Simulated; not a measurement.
# WC (Fm-3m): test of the smearing width

How much does the smearing width move the energy of WC (Fm-3m)? A script is to give a test of the smearing width; the system is WC (Fm-3m).

All numbers are computed with an electronic-structure code through its Python package. Level of theory: DFT r2SCAN, plane waves, PAW.

## Step 1: The system

Symmetry: Fm-3m, No. 225, cubic system. Conventional cell: a = 4.385 Å, b = 4.385 Å, c = 4.385 Å, α = 90.00°, β = 90.00°, γ = 90.00°. Around W (site symmetry m-3m) lie 6 C at 2.19 Å. C (site symmetry m-3m) has 6 W at 2.19 Å as nearest neighbours.

No structure file is read: the coordinates are typed or built in the script.

## Step 2: The script

Contents of wc_smear.py:

```python
'''Smearing width test for WC.'''

import csv

import dft as az


def main() -> None:
    crystal = (
        az.Lattice.fcc(4.385368)
        .space_group(225)
        .atom('W', [0.0, 0.0, 0.0])
        .atom('C', [0.5, 0.0, 0.0])
        .primitive()
    )

    setup = crystal.calculation().functional('r2scan').basis(48 * az.Ry).kpoints(12, 12, 12)

    rows = []
    for value in [0.3, 0.2, 0.1, 0.05]:
        rep = setup.occupations('methfessel_paxton', width=value).run(threads=1, backend='cpu').report
        rows.append((value, rep['free_energy_ev'] / len(rep['lattice']['sites']), rep['n_iterations'], rep['n_kpoints']))

    with open('smear.csv', 'w', newline='') as handle:
        writer = csv.writer(handle)
        writer.writerow(['width (eV)', 'F/atom (eV)', 'iterations', 'k-points'])
        writer.writerows([round(v, 5) if isinstance(v, float) else v for v in row] for row in rows)

    # the last row is the reference
    for row in rows[:-1]:
        shift = 1000 * (row[1] - rows[-1][1])
        print(f'{row[0]}: {shift:+.2f} meV/atom' + ('  (within 5 meV)' if abs(shift) < 5 else ''))


if __name__ == '__main__':
    main()
```

## Step 3: The run

The run is started by

```bash
> python wc_smear.py
```

Output:

```text
0.3: +1.99 meV/atom  (within 5 meV)
0.2: +0.77 meV/atom  (within 5 meV)
0.1: +0.00 meV/atom  (within 5 meV)
```

Wall time 20 s (1 thread of Arm Neoverse V1, shared host); peak memory 0.43 GiB.

smear.csv, as written:

```csv
width (eV),F/atom (eV),iterations,k-points
0.3,-5324.16995,7,72
0.2,-5324.17118,7,72
0.1,-5324.17194,8,72
0.05,-5324.17195,9,72
```

## Step 4: The engine's runs

From the records of these 4 runs:

```
run  width (eV)  energy from run 4 (meV/atom)  the same at zero width (meV/atom)  SCF cycles  CPU time (s)
  1         0.3                          1.99                               1.17           7           4.7
  2         0.2                          0.77                               0.13           7           4.4
  3         0.1                          0.00                              -0.04           8           4.7
  4        0.05                          0.00                               0.00           9           5.2
```

Energies are free energies F = E - TS of the smeared occupations. 

## Step 5: Outcome

| quantity | value |
| --- | --- |
| runs compared | 4 |
| last run but one, from the last | +0.00 meV/atom |
| within 5 meV/atom of the last run from | 0.3 |

**Reading.** Going from 0.05 to 0.3 eV changes F by +2.0 meV an atom. This scheme is built to cancel the term in the square of the width, so the shifts stay small and are partly the mesh's error. What to keep in mind:
- The narrowest width needs the finest mesh, so the last row is no converged reference.
- Spin-orbit coupling, which matters for elements this heavy, is left out.
- This cell is a computed structure, which may not be the phase found in nature.
